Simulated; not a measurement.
**Al2Ru: convergence and cost**

The task, for Al2Ru: sweep the mixing preconditioner, then see how the SCF method moves the results.

Program: an electronic-structure code. Level of theory: DFT PBE, scalar-relativistic, plane waves, PAW. These are calculated values, not measurements.

1 further run of the same task is left out (it didn't finish).

## 1. Starting point

It takes space group Fddd (No. 70, orthorhombic). Conventional cell: a = 4.705 Å, b = 7.980 Å, c = 8.783 Å, α = 90.00°, β = 90.00°, γ = 90.00°. Al (site symmetry 2) is surrounded by 5 Ru at 2.57 to 2.72 Å and 5 Al at 2.60 to 2.73 Å. Ru (site symmetry 222) has 10 Al at 2.57 to 2.72 Å as nearest neighbours.

As a file:

```xyz
6
Lattice="0.0000 3.9898 4.3915 2.3525 0.0000 4.3915 2.3525 3.9898 0.0000" Properties=species:S:1:pos:R:3 pbc="T T T"
Al    1.1762    0.6309    2.1958
Al    1.1762    3.3590    2.1958
Al    2.3525    1.3640    4.3915
Al    2.3525    6.6156    4.3915
Ru    3.5287    5.9848    6.5873
Ru    2.3525    3.9898    4.3915
```

The structure comes from the Materials Project (structure only); it is used as listed.

## 2. The base input

Input file input.yaml:

```yaml
crystal:
  lattice:
    - [0.0, 3.9898374997, 4.3915250777]
    - [2.3524746913, 0.0, 4.3915250777]
    - [2.3524746913, 3.9898374997, 0.0]
  atoms:
    - { symbol: Al, position: [0.07906103, 0.42093897, 0.07906103] }
    - { symbol: Al, position: [0.42093897, 0.07906103, 0.42093897] }
    - { symbol: Al, position: [0.17093897, 0.82906103, 0.17093897] }
    - { symbol: Al, position: [0.82906103, 0.17093897, 0.82906103] }
    - { symbol: Ru, position: [0.75, 0.75, 0.75] }
    - { symbol: Ru, position: [0.5, 0.5, 0.5] }
basis:
  ecutwfc: 420
kpoints:
  mp_grid: { grid: [10, 10, 10] }
hamiltonian:
  xc: pbe
scf:
  occupations: { method: gaussian, width: 0.01 }
output:
  forces: true
  stress: true
  eigenvalues: true
  populations: true
  write_density: true
  write_potential: true
  elf: true
  volumetric_format: npy
```


## 3. Mixing preconditioner set to none

input.yaml: that of step 2 with these lines changed.

```diff
@@ -20,2 +20,6 @@
   occupations: { method: gaussian, width: 0.01 }
+  mixing: { preconditioner: none }
+  max_iter: 120
+  lower_state_search: "off"
+  initial_density: { chi_scale: 0, normalization: atom }
 output:
@@ -24,6 +28 @@
   eigenvalues: true
-  populations: true
-  write_density: true
-  write_potential: true
-  elf: true
-  volumetric_format: npy
```

On the command line:

```console
$ dft run input.yaml --threads 1 --pin off --max-ram 2560MiB --backend cpu --events-out ev --progress --plain --runs-dir out
```

Standard output, cut to the lines that bear on the results:

```text
Warning: RAYON_NUM_THREADS=1 ignored (pool sized by the plan → 1); use --threads N
[...]
Pseudopotentials: kind: paw
Pseudopotential: Al, paw, valence charge 3, recommended cutoff 420 eV (normal), Al.paw
Pseudopotential: Ru, paw, valence charge 16, recommended cutoff 420 eV (normal), Ru.paw
Functional definition: PBE
[...]
Crystal: 6 atoms, lattice volume = 82.438 Å³
Basis set: ecut = 420 eV, 1625 PW (Γ), exchange–correlation on 80×72×64 points (8 copies of the dense FFT grid, shifted against one another)
Bands: 28, of which v1, the nominal top of the filled ones, is band 22 counted from 1 (21 counted from 0)
Symmetry: 8 space group operations
Space group: Fddd (ITA 70), of the structure as read, at distance tolerance 4.4e-5 Å
k-points: 171 of 1000
[...]
SCF iter   1: F=—  HF=-13913.150678 eV  |F-HF|=—  |Δ(HF+E_count)|=         —  Δρ=9.06e-2  dr2=8.07e0  ethr=3.10e-3  ⟨swp⟩=7.0  Hψ=22244  notcnv=0
[...]
SCF iter   8: F=-13911.525622 eV  HF=-13911.525622 eV  |F-HF|=6.38e-10  |Δ(HF+E_count)|=   1.78e-8  Δρ=1.32e-6  dr2=1.20e-9  ethr=8.30e-11  ⟨swp⟩=2.0  Hψ=13825  notcnv=0
[...]
SCF converged after 8 iterations
Free energy (F): -13911.525622 eV
[...]
E sigma→0 (E₀):  -13911.525622 eV
Fermi energy:    14.228936 eV
[...]
--- Forces (eV/Å), atoms counted from 1 ---
  atom   1  Al     0.00000000     0.02831566     0.00000000
  atom   2  Al     0.00000000    -0.02831566     0.00000000
  atom   3  Al     0.00000000    -0.02831566     0.00000000
  atom   4  Al     0.00000000     0.02831566     0.00000000
  atom   5  Ru    -0.00000000     0.00000000     0.00000000
  atom   6  Ru     0.00000000     0.00000000     0.00000000
[...]
--- Stress (GPa, compression-positive) ---
        3.824887       0.000000       0.000000
        0.000000       4.012807       0.000000
        0.000000       0.000000       3.772258
  P = ⅓ Tr σ = 3.8700 GPa (38.700 kbar)
--- Band table (eV; the first three rows and the last of 171) ---
  k-point 0: bands = ["-58.3891", "-58.3765", "-28.5265", "-28.4429", "-28.4413", "-28.3902", "-28.3788", "-28.3759", "3.1433", "7.9551", "9.5245", "9.5619", "10.0575", "10.5342", "10.7328", "10.7825", "10.9130", "11.2427", "12.1879", "12.9330", "12.9756", "14.1835", "15.8724", "16.4667", [...]
[...]
```

Wall time 29 s (1 thread of Intel Xeon Platinum 8259CL at 2.50GHz (Skylake/Cascade Lake), shared host); peak memory 0.59 GiB.

This run gives -2318.5876 eV/atom at zero smearing, pressure 3.87 GPa, largest force 0.028 eV/Å and a gap of 0.09 eV on the mesh.

## 4. Mixing preconditioner: kerker

input.yaml: that of step 3 with these lines changed.

```diff
@@ -20,3 +20,3 @@
   occupations: { method: gaussian, width: 0.01 }
-  mixing: { preconditioner: none }
+  mixing: { preconditioner: kerker }
   max_iter: 120
```

On the command line:

```console
$ dft run input.yaml --threads 1 --pin off --max-ram 2560MiB --backend cpu --events-out ev --progress --plain --runs-dir out
```

Standard output, cut to the lines that bear on the results:

```text
Warning: RAYON_NUM_THREADS=1 ignored (pool sized by the plan → 1); use --threads N
[...]
[... 4 set-up lines as earlier in the session ...]
[...]
Crystal: 6 atoms, lattice volume = 82.438 Å³
Basis set: ecut = 420 eV, 1625 PW (Γ), exchange–correlation on 80×72×64 points (8 copies of the dense FFT grid, shifted against one another)
Bands: 28, of which v1, the nominal top of the filled ones, is band 22 counted from 1 (21 counted from 0)
[... 2 set-up lines as earlier in the session ...]
k-points: 171 of 1000
[...]
SCF iter   1: F=—  HF=-13913.150678 eV  |F-HF|=—  |Δ(HF+E_count)|=         —  Δρ=9.06e-2  dr2=8.07e0  ethr=3.10e-3  ⟨swp⟩=7.0  Hψ=22244  notcnv=0
[...]
SCF iter   8: F=-13911.525622 eV  HF=-13911.525622 eV  |F-HF|=8.07e-9  |Δ(HF+E_count)|=   4.19e-8  Δρ=3.15e-6  dr2=1.18e-8  ethr=2.27e-10  ⟨swp⟩=8.4  Hψ=16439  notcnv=0
[...]
SCF converged after 8 iterations
Free energy (F): -13911.525622 eV
[...]
E sigma→0 (E₀):  -13911.525622 eV
Fermi energy:    14.228946 eV
[...]
--- Forces (eV/Å), atoms counted from 1 ---
  atom   1  Al     0.00000000     0.02834493     0.00000000
  atom   2  Al     0.00000000    -0.02834493     0.00000000
  atom   3  Al     0.00000000    -0.02834493     0.00000000
  atom   4  Al     0.00000000     0.02834493     0.00000000
  atom   5  Ru     0.00000000     0.00000000     0.00000000
  atom   6  Ru     0.00000000     0.00000000     0.00000000
[...]
--- Stress (GPa, compression-positive) ---
        3.824558       0.000000       0.000000
        0.000000       4.012659       0.000000
        0.000000       0.000000       3.772192
  P = ⅓ Tr σ = 3.8698 GPa (38.698 kbar)
--- Band table (eV; the first three rows and the last of 171) ---
[... band rows left out ...]
[...]
```

It took 25 s on 1 thread of Intel Xeon Platinum 8259CL at 2.50GHz (Skylake/Cascade Lake), shared host; peak memory 0.59 GiB.

This run gives -2318.5876 eV/atom at zero smearing, pressure 3.87 GPa, largest force 0.028 eV/Å and a gap of 0.09 eV on the mesh.

## 5. Mixing preconditioner set to ldos

input.yaml: that of step 4 with these lines changed.

```diff
@@ -20,3 +20,3 @@
   occupations: { method: gaussian, width: 0.01 }
-  mixing: { preconditioner: kerker }
+  mixing: { preconditioner: ldos }
   max_iter: 120
```

On the command line:

```console
$ dft run input.yaml --threads 1 --pin off --max-ram 2560MiB --backend cpu --events-out ev --progress --plain --runs-dir out
```

Standard output, cut to the lines that bear on the results:

```text
Warning: RAYON_NUM_THREADS=1 ignored (pool sized by the plan → 1); use --threads N
[...]
[... 4 set-up lines as earlier in the session ...]
[...]
Crystal: 6 atoms, lattice volume = 82.438 Å³
Basis set: ecut = 420 eV, 1625 PW (Γ), exchange–correlation on 80×72×64 points (8 copies of the dense FFT grid, shifted against one another)
Bands: 28, of which v1, the nominal top of the filled ones, is band 22 counted from 1 (21 counted from 0)
[... 2 set-up lines as earlier in the session ...]
k-points: 171 of 1000
[...]
SCF iter   1: F=—  HF=-13913.150678 eV  |F-HF|=—  |Δ(HF+E_count)|=         —  Δρ=9.06e-2  dr2=8.07e0  ethr=3.10e-3  ⟨swp⟩=7.0  Hψ=22244  notcnv=0
[...]
the search or the solves at the SCF's close seem to have found levels that the self-consistency loop had missed (the run counts 1). By its estimate they hold under 1e-12 electrons; where the run keeps them, the occupations were computed again with them
[...]
SCF converged after 8 iterations
Free energy (F): -13911.525622 eV
[...]
E sigma→0 (E₀):  -13911.525622 eV
Fermi energy:    14.228950 eV
[...]
--- Forces (eV/Å), atoms counted from 1 ---
  atom   1  Al     0.00000000     0.02828961     0.00000000
  atom   2  Al     0.00000000    -0.02828961     0.00000000
  atom   3  Al     0.00000000    -0.02828961     0.00000000
  atom   4  Al     0.00000000     0.02828961     0.00000000
  atom   5  Ru     0.00000000     0.00000000     0.00000000
  atom   6  Ru     0.00000000     0.00000000     0.00000000
[...]
--- Stress (GPa, compression-positive) ---
        3.825286       0.000000       0.000000
        0.000000       4.013036       0.000000
        0.000000       0.000000       3.772458
  P = ⅓ Tr σ = 3.8703 GPa (38.703 kbar)
--- Band table (eV; the first three rows and the last of 171) ---
[... band rows left out ...]
[...]
```

Wall time 35 s (1 thread of Intel Xeon Platinum 8259CL at 2.50GHz (Skylake/Cascade Lake), shared host); peak memory 0.59 GiB.

Result: -2318.5876 eV/atom at zero smearing, pressure 3.87 GPa, largest force 0.028 eV/Å and a gap of 0.09 eV on the mesh.

## 6. Mixing preconditioner set to local-kerker

input.yaml: that of step 5 with these lines changed.

```diff
@@ -20,3 +20,3 @@
   occupations: { method: gaussian, width: 0.01 }
-  mixing: { preconditioner: ldos }
+  mixing: { preconditioner: local_kerker }
   max_iter: 120
```

On the command line:

```console
$ dft run input.yaml --threads 1 --pin off --max-ram 2560MiB --backend cpu --events-out ev --progress --plain --runs-dir out
```

Standard output, cut to the lines that bear on the results:

```text
Warning: RAYON_NUM_THREADS=1 ignored (pool sized by the plan → 1); use --threads N
[...]
[... 4 set-up lines as earlier in the session ...]
[...]
Crystal: 6 atoms, lattice volume = 82.438 Å³
Basis set: ecut = 420 eV, 1625 PW (Γ), exchange–correlation on 80×72×64 points (8 copies of the dense FFT grid, shifted against one another)
Bands: 28, of which v1, the nominal top of the filled ones, is band 22 counted from 1 (21 counted from 0)
[... 2 set-up lines as earlier in the session ...]
k-points: 171 of 1000
[...]
SCF iter   1: F=—  HF=-13913.150678 eV  |F-HF|=—  |Δ(HF+E_count)|=         —  Δρ=9.06e-2  dr2=8.07e0  ethr=3.10e-3  ⟨swp⟩=7.0  Hψ=22244  notcnv=0
[...]
SCF iter   8: F=-13911.525622 eV  HF=-13911.525622 eV  |F-HF|=6.73e-11  |Δ(HF+E_count)|=   4.73e-9  Δρ=6.52e-7  dr2=2.10e-10  ethr=1.12e-10  ⟨swp⟩=2.0  Hψ=14003  notcnv=0
[...]
SCF converged after 8 iterations
Free energy (F): -13911.525622 eV
[...]
E sigma→0 (E₀):  -13911.525622 eV
Fermi energy:    14.228939 eV
[...]
--- Forces (eV/Å), atoms counted from 1 ---
  atom   1  Al     0.00000000     0.02832440     0.00000000
  atom   2  Al     0.00000000    -0.02832440     0.00000000
  atom   3  Al     0.00000000    -0.02832440     0.00000000
  atom   4  Al     0.00000000     0.02832440     0.00000000
  atom   5  Ru    -0.00000000     0.00000000     0.00000000
  atom   6  Ru     0.00000000     0.00000000     0.00000000
[...]
--- Stress (GPa, compression-positive) ---
        3.824795       0.000000       0.000000
        0.000000       4.012782       0.000000
        0.000000       0.000000       3.772239
  P = ⅓ Tr σ = 3.8699 GPa (38.699 kbar)
--- Band table (eV; the first three rows and the last of 171) ---
[... band rows left out ...]
[...]
```

Wall time 26 s (1 thread of Intel Xeon Platinum 8259CL at 2.50GHz (Skylake/Cascade Lake), shared host); peak memory 0.59 GiB.

Result: -2318.5876 eV/atom at zero smearing, pressure 3.87 GPa, largest force 0.028 eV/Å and a gap of 0.09 eV on the mesh.

(Part 1 of 2 ends here.)
